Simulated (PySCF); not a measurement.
# Sodium Potassium (KNa): geometry, NMR shifts, spin-spin couplings, electronic excitations and core binding energies

What NMR shifts, spin-spin couplings, electronic excitations and core binding energies should Sodium Potassium (KNa) (`[Na][K]`) show?

Computed with PySCF 2.14.0, with density-fitted response routines of our own, on a single molecule in the gas phase. Atoms are numbered from 0 throughout.

### 1 The starting structure

2 atoms, charge 0, multiplicity 1; geometry from: GFN2-xTB. The atoms were then displaced at random by about 0.03 Å, so the start is not that level's minimum.

Bonds of the start (Å): Na0–K1 3.13.

### 2 Geometry optimisation at PBE0-D3(BJ)/def2-SVP

What the job is given:

```
{"job": {"xc": "PBE0", "basis": "def2-SVP", "d3": "d3bj", "grid": 1, "shake": 0.03, "kind": "geom"}, "charge": 0, "multiplicity": 1}
Na     1.589200    -0.081830     0.006110
K     -1.539490    -0.005880    -0.028340
```

Started as:

```console
> OMP_NUM_THREADS=1 python probes_run.py task.json out
```

One launch serves the whole session: the jobs run in the order shown.

**Question.** This job is followed by: GIAO PBE0/pcSseg-1 NMR shielding, non-relativistic, gas phase; B3LYP/pcJ-1 K:pcSseg-1 indirect spin-spin coupling, non-relativistic, gas phase; TDDFT CAM-B3LYP/def2-SVPD, vertical, gas phase, core orbitals frozen in the response; GIAO WP04/pcSseg-2 NMR shielding, non-relativistic, gas phase; delta-SCF UKS SCAN, pcX-2 on the ionised atom, pcseg-1 elsewhere, spin-free X2C. Predict these results of the whole session: point group; rotational constants (main isotopes); shieldings of Na, K (PBE0/pcSseg-1); lowest singlet (CAM-B3LYP/def2-SVPD); lowest triplet; vertical ionisation energy (ΔSCF); vertical electron affinity (ΔSCF); Na1s binding energies, SCAN/pcX-2; range of the shielding of K1; property runs in this session.

As calculated:

```
                            quantity                                            value
                         point group                                            Cinfv
rotational constants (main isotopes)                                   2.73, 2.73 GHz
 shieldings of Na, K (PBE0/pcSseg-1)                         Na0 614.4, K1 1262.2 ppm
lowest singlet (CAM-B3LYP/def2-SVPD)                      1.76 eV (704 nm), f = 0.618
                      lowest triplet                                          0.79 eV
   vertical ionisation energy (ΔSCF)                                          4.52 eV
   vertical electron affinity (ΔSCF)                                          0.42 eV
   Na1s binding energies, SCAN/pcX-2                                   Na0 1076.18 eV
        range of the shielding of K1                                 1262 to 1278 ppm
       property runs in this session  5, of which 1 failed and 0 gave unsound results
```

What this shows: The start was shaken at random, so part of the energy gained undoes that. Relaxing lowered the energy by 0.098 eV in 4 steps; the close pair that moved most is Na0–K1, from 3.130 to 3.578 Å. At PBE0/pcSseg-1: Shielding is most anisotropic at K1 (span 102 ppm, paramagnetic term -68 ppm). The lowest singlet, at 1.76 eV, is HOMO→LUMO 1.00 and is bright; of the 10 states computed, the strongest absorption comes from states 2 to 3 together at 2.25 eV. State 1 absorbs in the visible (704 nm). The lowest triplet lies 0.98 eV below the lowest singlet (triplets in Tamm-Dancoff, singlets in full TDDFT). At CAM-B3LYP/def2-SVPD, the highest states lie near or above the ionisation energy, where they hang on the basis. ΔSCF puts the ionisation energy at 4.52 eV, 0.62 eV above −ε(HOMO). The dipole moment, 3.00 D, compares with 2.67 D measured. Across the 2 runs the shielding of K1 moves most, between 1262 (PBE0/pcSseg-1) and 1278 ppm (WP04/pcSseg-2).

**Sources of the measured values.**

From NIST CCCBDB Release 22 (SRD 101), experimental dipoles, for the gas: dipole moment 2.667 D.

Timing: 5 of the runs behind this (PySCF; inputs of 2 atoms) took 0.59 to 2.3 s of wall time each (median 1.7 s), on one thread of Arm Neoverse V1. For example: WP04/pcSseg-2 NMR shielding, 1.1 s; PBE0/pcSseg-1 NMR shielding, 1.7 s; PBE0-D3(BJ)/def2-SVP geometry optimisation, 1.9 s; TDDFT CAM-B3LYP/def2-SVPD, 2.3 s. The times give a sense of scale, and aren't a controlled comparison. The hosts were shared, so the times are rough.
